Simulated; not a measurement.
# CuPt: further runs on the relaxed cell, part 3 of 4

Aim: for CuPt, compute bands, density of states and charges and relax it again with other functionals.

DFT PBE, scalar-relativistic, plane waves, PAW. The steps go on from the part before. Steps at another level of theory say so in their titles or inputs.

**4. Relaxing with LDA**

Input file input.yaml:

```yaml
crystal:
  lattice:
    - [1.370087688, 0.7910204955, 4.3101251698]
    - [-1.370087688, 0.7910204955, 4.3101251698]
    - [0.0, -1.582040991, 4.3101251698]
  atoms:
    - { symbol: Cu, position: [0.0, 0.0, 0.0] }
    - { symbol: Pt, position: [0.5, 0.5, 0.5] }
basis:
  ecutwfc: 420
kpoints:
  mp_grid: { grid: [18, 18, 18] }
hamiltonian:
  xc: lda
scf:
  occupations: { method: gaussian, width: 0.1 }
output:
  forces: true
  stress: true
  eigenvalues: true
relax:
  adjacent_minimum: "off"
  f_tol: 0.005
  max_steps: 50
  cell: { stress_tol: 0.05 }
```

Command:

```console
> dft run input.yaml --threads 1 --pin off --max-ram 2560MiB --backend cpu --events-out ev --progress --plain --runs-dir out
```

Output:

```text
Warning: RAYON_NUM_THREADS=1 ignored (pool sized by the plan → 1); use --threads N
basis.fft_grid_basis auto: the FFT boxes are laid along the combinations [[1, 0, -1], [0, 1, -1], [0, 0, 1]] of the cell's own vectors, 2.740, 2.740 and 4.591 Å long. The dense box has 20×20×32 points. Along the cell's own vectors, as sized, it would have 32×32×32, 2.56 times as many. Of the 12 symmetry operations that the crystal satisfies within crystal.symmetry.tolerance (time reversal apart; of a slab, those that keep its plane) the dense box along the cell's own vectors carries 12, and the one as laid loses 8 of those. basis.fft_grid_basis: typed keeps the cell's own vectors: state it where this run's energies or levels are differenced outside the engine with another run's, or held beside a run that keeps those vectors.
Engine: dft, aarch64-unknown-linux-gnu
Pseudopotentials: kind: paw
Pseudopotential: Cu, paw, valence charge 19, recommended cutoff 420 eV (normal), Cu.paw
Pseudopotential: Pt, paw, valence charge 18, recommended cutoff 420 eV (normal), Pt.paw
Functional definition: SPW92
  exchange = slater_x
  correlation = pw_c
Crystal: 2 atoms, lattice volume = 28.027 Å³
Basis set: ecut = 420 eV, 549 PW (Γ), FFT grids on a1−a3, a2−a3, a3
Bands: 23, of which v1, the nominal top of the filled ones, is band 19 counted from 1 (18 counted from 0)
Symmetry: 12 space group operations
Space group: R-3m (ITA 166), of the structure as read, at distance tolerance 3.0e-5 Å
k-points: 580 of 5832
Non-local potential: Cu, projectors of the file, l = 0: 3, l = 1: 2, l = 2: 3, l = 3: 1
Non-local potential: Pt, projectors of the file, l = 0: 3, l = 1: 2, l = 2: 2, l = 3: 1
PAW form: soft (Blöchl's): semilocal exchange-correlation on the pseudo side does not see the compensation charge
PAW frozen core: Cu, regenerated for the run's functional, and the local potential with it (the file was generated under x = pbe(κ = 0.804, μ = 0.2195149727645171), c = pbe(β = 0.06672455060314922))
PAW frozen core: Pt, regenerated for the run's functional, and the local potential with it (the file was generated under x = pbe(κ = 0.804, μ = 0.2195149727645171), c = pbe(β = 0.06672455060314922))
PAW one-centre angular grid: Cu, 590 points (default); XC on 64 Gauss nodes
PAW one-centre angular grid: Pt, 590 points (default); XC on 64 Gauss nodes
Initial density: superposition of atomic densities (neutral atoms: chi_scale 0, normalization atom), corrected by the library's trained network
Initial wavefunctions: pseudopotential atomic-orbital guess
Functional: x = slater, c = lda
SCF iter   1: F=—  HF=-18800.918662 eV  |F-HF|=—  |Δ(HF+E_count)|=         —  Δρ=1.43e-2  dr2=4.15e-2  ethr=1.77e-3  ⟨swp⟩=5.0  Hψ=50619  notcnv=0
preconditioner: auto → Kerker (q_TF=auto, 2.858 Å⁻¹)  [metal: Δε(μ)=0.003 eV  Ē_g=10.398 eV  σ=0.100 eV  W_gap=0.02  n_scr=14 (ndim 8)  ℏωp=32.1 eV  f_vac=0.000  D(μ)=1.54/eV (n_scr^D=16)]
SCF iter   2: F=—  HF=-18800.909899 eV  |F-HF|=—  |Δ(HF+E_count)|=   8.76e-3  Δρ=4.96e-3  dr2=1.44e-2  ethr=1.12e-4  ⟨swp⟩=2.1  Hψ=24429  notcnv=0  defer=147
SCF iter   3: F=—  HF=-18800.908120 eV  |F-HF|=—  |Δ(HF+E_count)|=   1.78e-3  Δρ=2.51e-3  dr2=4.21e-3  ethr=3.89e-5  ⟨swp⟩=1.0  Hψ=13107  notcnv=0  defer=147
SCF iter   4: F=—  HF=-18800.907203 eV  |F-HF|=—  |Δ(HF+E_count)|=   9.17e-4  Δρ=7.81e-4  dr2=4.53e-4  ethr=1.14e-5  ⟨swp⟩=1.2  Hψ=13777  notcnv=0  defer=147
SCF iter   5: F=—  HF=-18800.907087 eV  |F-HF|=—  |Δ(HF+E_count)|=   1.16e-4  Δρ=2.12e-4  dr2=2.13e-5  ethr=1.22e-6  ⟨swp⟩=1.8  Hψ=16826  notcnv=0  defer=147
SCF iter   6: F=—  HF=-18800.907083 eV  |F-HF|=—  |Δ(HF+E_count)|=   3.95e-6  Δρ=2.70e-5  dr2=1.43e-7  ethr=5.77e-8  ⟨swp⟩=2.2  Hψ=18723  notcnv=0  defer=149
SCF iter   7: F=-18800.907083 eV  HF=-18800.907083 eV  |F-HF|=1.06e-7  |Δ(HF+E_count)|=   7.28e-8  Δρ=1.94e-5  dr2=9.04e-8  ethr=2.70e-10  ⟨swp⟩=6.0  Hψ=57925  notcnv=0
SCF 1 converged in 7 iterations: F = -18800.907083 eV  dr2 = 9.04e-8
relax step   1: F+E_penalty+E_count = -18800.90708302 eV  Δ(F+E_penalty+E_count) = +0.000e0 eV  max|allowed force component| = 1.331e-28 eV/Å  Δτ_max = 0.0000 Å  P = -14.455 GPa  Ω = 28.027 Å³  (7 SCF iters, dr2 threshold 1.00e-7 eV, accepted)
Crystal: 2 atoms, lattice volume = 25.142 Å³
Basis set: ecut = 420 eV, 499 PW (Γ), FFT grids on a1−a3, a2−a3, a3
Initial density: handed on by an earlier stage of this run
Initial wavefunctions: those handed on with the density
iter 1 solved again at ethr=2.21e-4 eV; its pass at ethr=3.10e-3 eV (dr2=8.18e-2 eV) is discarded
SCF iter   1: F=—  HF=-18800.986896 eV  |F-HF|=—  |Δ(HF+E_count)|=         —  Δρ=1.83e-2  dr2=8.19e-2  ethr=2.21e-4  ⟨swp⟩=1.1  Hψ=66891  notcnv=0
preconditioner: auto → none  [metal: Δε(μ)=0.000 eV  Ē_g=11.398 eV  σ=0.100 eV  W_gap=0.00  n_scr=8 (ndim 8)  ℏωp=33.9 eV  f_vac=0.000  D(μ)=1.31/eV (n_scr^D=16)]
SCF iter   2: F=—  HF=-18800.965885 eV  |F-HF|=—  |Δ(HF+E_count)|=   2.10e-2  Δρ=5.38e-3  dr2=5.18e-3  ethr=2.21e-4  ⟨swp⟩=2.0  Hψ=20621  notcnv=0
SCF iter   3: F=—  HF=-18800.964477 eV  |F-HF|=—  |Δ(HF+E_count)|=   1.41e-3  Δρ=2.01e-3  dr2=6.98e-4  ethr=1.40e-5  ⟨swp⟩=2.1  Hψ=18891  notcnv=0
SCF iter   4: F=—  HF=-18800.964301 eV  |F-HF|=—  |Δ(HF+E_count)|=   1.77e-4  Δρ=5.68e-4  dr2=4.92e-5  ethr=1.89e-6  ⟨swp⟩=2.3  Hψ=19092  notcnv=0
SCF iter   5: F=—  HF=-18800.964304 eV  |F-HF|=—  |Δ(HF+E_count)|=   3.51e-6  Δρ=1.03e-4  dr2=1.22e-6  ethr=1.33e-7  ⟨swp⟩=1.9  Hψ=19602  notcnv=0
SCF iter   6: F=-18800.964304 eV  HF=-18800.964304 eV  |F-HF|=3.35e-10  |Δ(HF+E_count)|=  7.06e-10  Δρ=3.90e-6  dr2=8.84e-10  ethr=5.41e-10  ⟨swp⟩=5.1  Hψ=56212  notcnv=0
SCF 2 converged in 6 iterations: F = -18800.964304 eV  dr2 = 8.84e-10
relax step   2: F+E_penalty+E_count = -18800.96430406 eV  Δ(F+E_penalty+E_count) = -5.722e-2 eV  max|allowed force component| = 1.262e-29 eV/Å  Δτ_max = 0.0000 Å  P = +10.902 GPa  Ω = 25.142 Å³  energy of the carried Pulay correction = +1.282e-3 eV  (6 SCF iters, dr2 threshold 2.00e-7 eV, accepted)
Crystal: 2 atoms, lattice volume = 26.303 Å³
Basis set: ecut = 420 eV, 525 PW (Γ), FFT grids on a1−a3, a2−a3, a3
iter 1 solved again at ethr=4.31e-5 eV; its pass at ethr=3.10e-3 eV (dr2=1.60e-2 eV) is discarded
SCF iter   1: F=—  HF=-18801.003085 eV  |F-HF|=—  |Δ(HF+E_count)|=         —  Δρ=7.79e-3  dr2=1.58e-2  ethr=4.31e-5  ⟨swp⟩=1.7  Hψ=66559  notcnv=0
preconditioner: auto → Kerker (q_TF=auto, 2.888 Å⁻¹)  [metal: Δε(μ)=0.007 eV  Ē_g=11.069 eV  σ=0.100 eV  W_gap=0.04  n_scr=14 (ndim 8)  ℏωp=33.2 eV  f_vac=0.000  D(μ)=1.34/eV (n_scr^D=16)]
SCF iter   2: F=—  HF=-18801.000095 eV  |F-HF|=—  |Δ(HF+E_count)|=   2.99e-3  Δρ=3.43e-3  dr2=5.40e-3  ethr=4.27e-5  ⟨swp⟩=1.0  Hψ=13346  notcnv=0
SCF iter   3: F=—  HF=-18800.998987 eV  |F-HF|=—  |Δ(HF+E_count)|=   1.11e-3  Δρ=1.52e-3  dr2=7.98e-4  ethr=1.46e-5  ⟨swp⟩=1.0  Hψ=13404  notcnv=0
SCF iter   4: F=—  HF=-18800.998779 eV  |F-HF|=—  |Δ(HF+E_count)|=   2.09e-4  Δρ=7.90e-4  dr2=2.56e-4  ethr=2.16e-6  ⟨swp⟩=2.0  Hψ=17281  notcnv=0
SCF iter   5: F=—  HF=-18800.998717 eV  |F-HF|=—  |Δ(HF+E_count)|=   6.17e-5  Δρ=1.93e-4  dr2=1.55e-5  ethr=6.92e-7  ⟨swp⟩=1.1  Hψ=13496  notcnv=0
SCF iter   6: F=—  HF=-18800.998722 eV  |F-HF|=—  |Δ(HF+E_count)|=   5.47e-6  Δρ=5.97e-5  dr2=1.06e-6  ethr=4.18e-8  ⟨swp⟩=2.5  Hψ=18642  notcnv=0
SCF iter   7: F=-18800.998722 eV  HF=-18800.998722 eV  |F-HF|=2.75e-8  |Δ(HF+E_count)|=   3.34e-7  Δρ=1.21e-5  dr2=3.01e-8  ethr=5.41e-10  ⟨swp⟩=5.1  Hψ=57346  notcnv=0
SCF 3 converged in 7 iterations: F = -18800.998722 eV  dr2 = 3.01e-8
relax step   3: F+E_penalty+E_count = -18800.99872213 eV  Δ(F+E_penalty+E_count) = -3.442e-2 eV  max|allowed force component| = 3.787e-29 eV/Å  Δτ_max = 0.0000 Å  P = -1.524 GPa  Ω = 26.303 Å³  energy of the carried Pulay correction = +7.458e-4 eV  (7 SCF iters, dr2 threshold 2.00e-7 eV, accepted)
Crystal: 2 atoms, lattice volume = 26.158 Å³
iter 1 solved again at ethr=4.59e-7 eV; its pass at ethr=3.10e-3 eV (dr2=1.70e-4 eV) is discarded
SCF iter   1: F=—  HF=-18800.999814 eV  |F-HF|=—  |Δ(HF+E_count)|=         —  Δρ=1.03e-3  dr2=2.03e-4  ethr=4.59e-7  ⟨swp⟩=2.9  Hψ=64791  notcnv=0
preconditioner: auto → Kerker (q_TF=auto, 2.891 Å⁻¹)  [metal: Δε(μ)=0.003 eV  Ē_g=11.085 eV  σ=0.100 eV  W_gap=0.02  n_scr=14 (ndim 8)  ℏωp=33.3 eV  f_vac=0.000  D(μ)=1.41/eV (n_scr^D=16)]
SCF iter   2: F=—  HF=-18800.999773 eV  |F-HF|=—  |Δ(HF+E_count)|=   4.06e-5  Δρ=3.65e-4  dr2=4.59e-5  ethr=4.59e-7  ⟨swp⟩=2.0  Hψ=16377  notcnv=0
SCF iter   3: F=—  HF=-18800.999761 eV  |F-HF|=—  |Δ(HF+E_count)|=   1.21e-5  Δρ=2.03e-4  dr2=1.06e-5  ethr=1.24e-7  ⟨swp⟩=2.5  Hψ=18233  notcnv=0
SCF iter   4: F=—  HF=-18800.999759 eV  |F-HF|=—  |Δ(HF+E_count)|=   2.21e-6  Δρ=7.86e-5  dr2=2.33e-6  ethr=2.86e-8  ⟨swp⟩=2.1  Hψ=17639  notcnv=0
SCF iter   5: F=—  HF=-18800.999758 eV  |F-HF|=—  |Δ(HF+E_count)|=   4.14e-7  Δρ=2.18e-5  dr2=2.33e-7  ethr=6.30e-9  ⟨swp⟩=1.2  Hψ=13499  notcnv=0
SCF iter   6: F=-18800.999758 eV  HF=-18800.999758 eV  |F-HF|=2.91e-8  |Δ(HF+E_count)|=   1.21e-9  Δρ=6.97e-6  dr2=2.77e-8  ethr=5.41e-10  ⟨swp⟩=4.0  Hψ=42687  notcnv=0
SCF 4 converged in 6 iterations: F = -18800.999758 eV  dr2 = 2.77e-8
relax step   4: F+E_penalty+E_count = -18800.99975815 eV  Δ(F+E_penalty+E_count) = -1.036e-3 eV  max|allowed force component| = 1.683e-29 eV/Å  Δτ_max = 0.0000 Å  P = -0.202 GPa  Ω = 26.158 Å³  energy of the carried Pulay correction = +8.095e-4 eV  (6 SCF iters, dr2 threshold 2.00e-7 eV, accepted)
Crystal: 2 atoms, lattice volume = 26.133 Å³
iter 1 solved again at ethr=1.17e-7 eV; its pass at ethr=3.10e-3 eV (dr2=4.32e-5 eV) is discarded
SCF iter   1: F=—  HF=-18800.999883 eV  |F-HF|=—  |Δ(HF+E_count)|=         —  Δρ=4.34e-4  dr2=2.25e-5  ethr=1.17e-7  ⟨swp⟩=3.0  Hψ=65165  notcnv=0
preconditioner: auto → Kerker (q_TF=auto, 2.891 Å⁻¹)  [metal: Δε(μ)=0.001 eV  Ē_g=11.101 eV  σ=0.100 eV  W_gap=0.00  n_scr=14 (ndim 8)  ℏωp=33.3 eV  f_vac=0.000  D(μ)=1.39/eV (n_scr^D=16)]
SCF iter   2: F=—  HF=-18800.999879 eV  |F-HF|=—  |Δ(HF+E_count)|=   4.09e-6  Δρ=1.63e-4  dr2=2.56e-6  ethr=6.07e-8  ⟨swp⟩=2.3  Hψ=17702  notcnv=0
SCF iter   3: F=—  HF=-18800.999878 eV  |F-HF|=—  |Δ(HF+E_count)|=   1.01e-6  Δρ=7.26e-5  dr2=8.57e-7  ethr=6.93e-9  ⟨swp⟩=2.4  Hψ=20498  notcnv=0
iter 4 did not close the SCF: its close was put off for the readings that it lacked (scf_convergence_deferred on its scf_iter line)
SCF iter   4: F=-18800.999878 eV  HF=-18800.999878 eV  |F-HF|=7.27e-9  |Δ(HF+E_count)|=   1.08e-7  Δρ=1.50e-5  dr2=3.16e-8  ethr=2.31e-9  ⟨swp⟩=2.5  Hψ=18462  notcnv=0
iter 5 did not close the SCF: its close was put off for the readings that it lacked (scf_convergence_deferred on its scf_iter line)
SCF iter   5: F=-18800.999878 eV  HF=-18800.999878 eV  |F-HF|=2.06e-9  |Δ(HF+E_count)|=   1.95e-8  Δρ=4.40e-6  dr2=3.75e-9  ethr=8.54e-11  ⟨swp⟩=2.0  Hψ=24067  notcnv=0
SCF iter   6: F=-18800.999878 eV  HF=-18800.999878 eV  |F-HF|=2.84e-10  |Δ(HF+E_count)|=  4.44e-10  Δρ=1.03e-6  dr2=4.58e-10  ethr=1.01e-11  ⟨swp⟩=1.9  Hψ=36139  notcnv=0
SCF 5 converged in 6 iterations: F = -18800.999878 eV  dr2 = 4.58e-10
relax step   5: F+E_penalty+E_count = -18800.99987782 eV  Δ(F+E_penalty+E_count) = -1.197e-4 eV  max|allowed force component| = 3.029e-28 eV/Å  Δτ_max = 0.0000 Å  P = +0.014 GPa  Ω = 26.133 Å³  energy of the carried Pulay correction = +8.196e-4 eV  (6 SCF iters, dr2 threshold 2.00e-7 eV, accepted)
Initial wavefunctions: pseudopotential atomic-orbital guess (no wavefunctions were taken with the density)
iter 1 solved again at ethr=1.15e-8 eV; its pass at ethr=3.10e-3 eV (dr2=4.25e-6 eV) is discarded
SCF iter   1: F=—  HF=-18800.999004 eV  |F-HF|=—  |Δ(HF+E_count)|=         —  Δρ=1.72e-4  dr2=1.03e-6  ethr=1.15e-8  ⟨swp⟩=3.3  Hψ=90302  notcnv=0
preconditioner: auto → Kerker (q_TF=auto, 2.891 Å⁻¹)  [metal: Δε(μ)=0.001 eV  Ē_g=11.102 eV  σ=0.100 eV  W_gap=0.01  n_scr=14 (ndim 8)  ℏωp=33.3 eV  f_vac=0.000  D(μ)=1.39/eV (n_scr^D=16)]
SCF iter   2: F=—  HF=-18800.999007 eV  |F-HF|=—  |Δ(HF+E_count)|=   3.40e-6  Δρ=8.72e-5  dr2=3.45e-7  ethr=2.79e-9  ⟨swp⟩=2.3  Hψ=23610  notcnv=0
SCF iter   3: F=—  HF=-18800.999007 eV  |F-HF|=—  |Δ(HF+E_count)|=   1.11e-8  Δρ=2.54e-5  dr2=2.32e-8  ethr=9.32e-10  ⟨swp⟩=2.0  Hψ=23430  notcnv=0
SCF iter   4: F=—  HF=-18800.999007 eV  |F-HF|=—  |Δ(HF+E_count)|=   8.01e-9  Δρ=2.85e-6  dr2=2.25e-9  ethr=6.27e-11  ⟨swp⟩=2.0  Hψ=23996  notcnv=0
SCF iter   5: F=—  HF=-18800.999007 eV  |F-HF|=—  |Δ(HF+E_count)|=  3.06e-10  Δρ=5.80e-7  dr2=6.14e-11  ethr=6.07e-12  ⟨swp⟩=2.0  Hψ=16917  notcnv=0
SCF iter   6: F=—  HF=-18800.999007 eV  |F-HF|=—  |Δ(HF+E_count)|=  3.64e-12  Δρ=2.75e-7  dr2=9.89e-12  ethr=1.00e-12  ⟨swp⟩=5.2  Hψ=58065  notcnv=0
SCF iter   7: F=-18800.999007 eV  HF=-18800.999007 eV  |F-HF|=7.28e-12  |Δ(HF+E_count)|=  7.28e-12  Δρ=4.45e-8  dr2=9.82e-13  ethr=1.00e-12  ⟨swp⟩=5.0  Hψ=51809  notcnv=0
SCF 6 converged in 7 iterations: F = -18800.999007 eV  dr2 = 9.82e-13
relax step   6: F+E_penalty+E_count = -18800.99900700 eV  Δ(F+E_penalty+E_count) = +8.708e-4 eV  max|allowed force component| = 1.346e-28 eV/Å  Δτ_max = 0.0000 Å  P = +0.025 GPa  Ω = 26.133 Å³  stress off target by 3.79e-2 GPa  SCF on the basis re-selected at this cell (its energy is not comparable with the rows above)  (7 SCF iters)
basis re-selected at this cell: Δ(F+E_penalty+E_count) = +8.708e-4 eV, ΔP = +0.011 GPa vs the last step (what re-selecting the basis moved, of the pressure what is left beyond the Pulay correction that the steps carried, after the strain that the cell walked since its last selection, with what the two solves' SCF thresholds leave and, on support functions, any second-order correction that the steps lacked; it is no measure of the basis error at this ecutwfc). The dense FFT grid was sized anew with the basis: this SCF ran on 18×18×30 points, the steps before it on 20×20×32, so part of this shift can come from that change (see relax.cell in the input reference). This SCF's stress stands 3.79e-2 GPa from its target on what of the cell is left free (relax.cell.stress_tol is 5.00e-2 GPa) and its largest allowed force component is 1.35e-28 eV/Å (relax.f_tol is 5.00e-3 eV/Å): within both
SCF converged after 7 iterations
Free energy (F): -18800.999007 eV
Harris-Foulkes:  -18800.999007 eV  (|F-HF|=7.28e-12)
Internal energy: -18800.992054 eV  (E = F + TS)
E sigma→0 (E₀):  -18800.995530 eV
Entropy (-TS):   -0.006953 eV (-3.477 meV/atom)
Fermi energy:    20.730329 eV
--- Per-component energies (eV) ---
  E_band       = -453.523052
  E_kinetic    = 941.411936
  E_local      = -5531.120081  (includes V_loc(G=0)·N_el)
  E_nonlocal   = 603.493080
  E_hartree    = 2351.799894
  E_xc         = -350.599986
  E_vxc        = -419.739008  (∫ρ·V_xc dr)
  E_paw        = -10773.175437  (= ΣΔE_a)
  E_vpaw       = -751.169138  (= ΣTr[D̂ρ^β])
  E_aug_tail   = 0.000357  (compensation charges beyond the density's cutoff)
  E_ewald      = -6043.715346
  E_core_change = 0.913530  (= ΣΔE_core)
  E_smearing   = -0.006953  (= −TS)
  E_closure    = -0.000000  (closes the sum)
  Σ components = -18800.999007   (vs F -18800.999007, Δ=0.00e0)
--- Forces (eV/Å), atoms counted from 1 ---
  atom   1  Cu    -0.00000000     0.00000000     0.00000000
  atom   2  Pt     0.00000000     0.00000000    -0.00000000
  max |Σ_I F_I| component: 3.19e-30 eV/Å
--- Stress (GPa, compression-positive) ---
        0.037924       0.000000       0.000000
        0.000000       0.037924      -0.000000
        0.000000      -0.000000      -0.000271
  P = ⅓ Tr σ = 0.0252 GPa (0.252 kbar)
--- Band table (eV; the first three rows and the last of 580) ---
  k-point 0: bands = ["-90.6742", "-77.8966", "-48.5374", "-48.4569", "-48.4569", "-31.8880", "-31.8467", "-31.8467", "10.5900", "14.1174", "16.7856", "16.7856", "17.7490", "17.7490", "17.9417", "18.8733", "18.8733", "20.3877", "20.3877", "20.4741", "26.8481", "36.0925", "39.4178"]
  k-point 1: bands = ["-90.6740", "-77.8955", "-48.5372", "-48.4584", "-48.4573", "-31.8860", "-31.8628", "-31.8506", "10.7082", "14.2010", "16.7200", "16.8689", "17.6935", "17.7720", "17.9621", "18.8338", "18.8858", "19.5335", "20.3523", "21.4252", "26.8734", "36.2735", "38.7964"]
  k-point 2: bands = ["-90.6736", "-77.8924", "-48.5366", "-48.4625", "-48.4584", "-31.9088", "-31.8802", "-31.8618", "11.0540", "14.4409", "16.5446", "17.1070", "17.5086", "17.8415", "18.0205", "18.6639", "18.8684", "18.9286", "20.2504", "22.4504", "26.9721", "36.4205", "37.4822"]
  k-point 579: bands = ["-90.6741", "-77.8966", "-48.5367", "-48.4569", "-48.4569", "-31.8916", "-31.8469", "-31.8469", "11.9328", "14.0067", "16.6786", "17.0578", "17.0578", "17.7615", "18.1578", "18.1578", "18.6907", "18.6907", "19.6383", "19.6383", "33.4002", "36.5590", "36.8823"]
--- Relaxed structure (5 steps of the walk, 5 accepted, 1 SCFs on fresh bases) ---
  F+E_penalty+E_count = -18800.99900700 eV   max|allowed force component| = 1.346e-28 eV/Å   (the final SCF, on the basis selected at the relaxed cell)
  cell:  # Å, volume = 26.1325 Å³
    - [1.3416024257605639, 0.7745745216583172, 4.191242762950639]
    - [-1.3416024257605639, 0.7745745216583172, 4.191242762950639]
    - [-5.262916178237619e-33, -1.5491490433166335, 4.191242762950639]
  atoms:
    - { symbol: Cu, position: [-3.1320939046479296e-33, 6.1469791949579326e-33, 1.811785256276915e-33] }
    - { symbol: Pt, position: [0.5000000000000001, 0.5000000000000001, 0.5] }
```

It took 2.3 min on 1 thread of Arm Neoverse V1, shared host; peak memory 0.59 GiB.

Step by step:

| step | energy from step 1 (eV/cell) | largest force component (eV/Å) | pressure (GPa) | volume (Å³) |
| --- | --- | --- | --- | --- |
| 1 | 0.0000 | 0.0000 | -14.45 | 28.03 |
| 2 | -0.0572 | 0.0000 | 10.90 | 25.14 |
| 3 | -0.0916 | 0.0000 | -1.52 | 26.30 |
| 4 | -0.0927 | 0.0000 | -0.20 | 26.16 |
| 5 | -0.0928 | 0.0000 | 0.01 | 26.13 |
| 6 | -0.0919 | 0.0000 | 0.03 | 26.13 |

Step 1 is the start. Step 6 repeats the geometry before it on a plane-wave basis chosen anew for that cell, so its energy need not be comparable with the rows above.

Lengths and angles in the start's conventional setting:

|  | before | after | change |
| --- | --- | --- | --- |
| a (Å) | 2.740 | 2.683 | -2.1 % |
| b (Å) | 2.740 | 2.683 | -2.1 % |
| c (Å) | 12.930 | 12.574 | -2.8 % |
| volume (Å³/atom) | 14.01 | 13.07 | -6.8 % |
| shortest distance (Å) | 2.673 | 2.606 | -2.5 % |
| space group (0.01 Å) | R-3m | R-3m | same |

Forces and stress were held to the start's 12 operations: a distortion of lower symmetry was not tested.

[end of part 3 of 4]
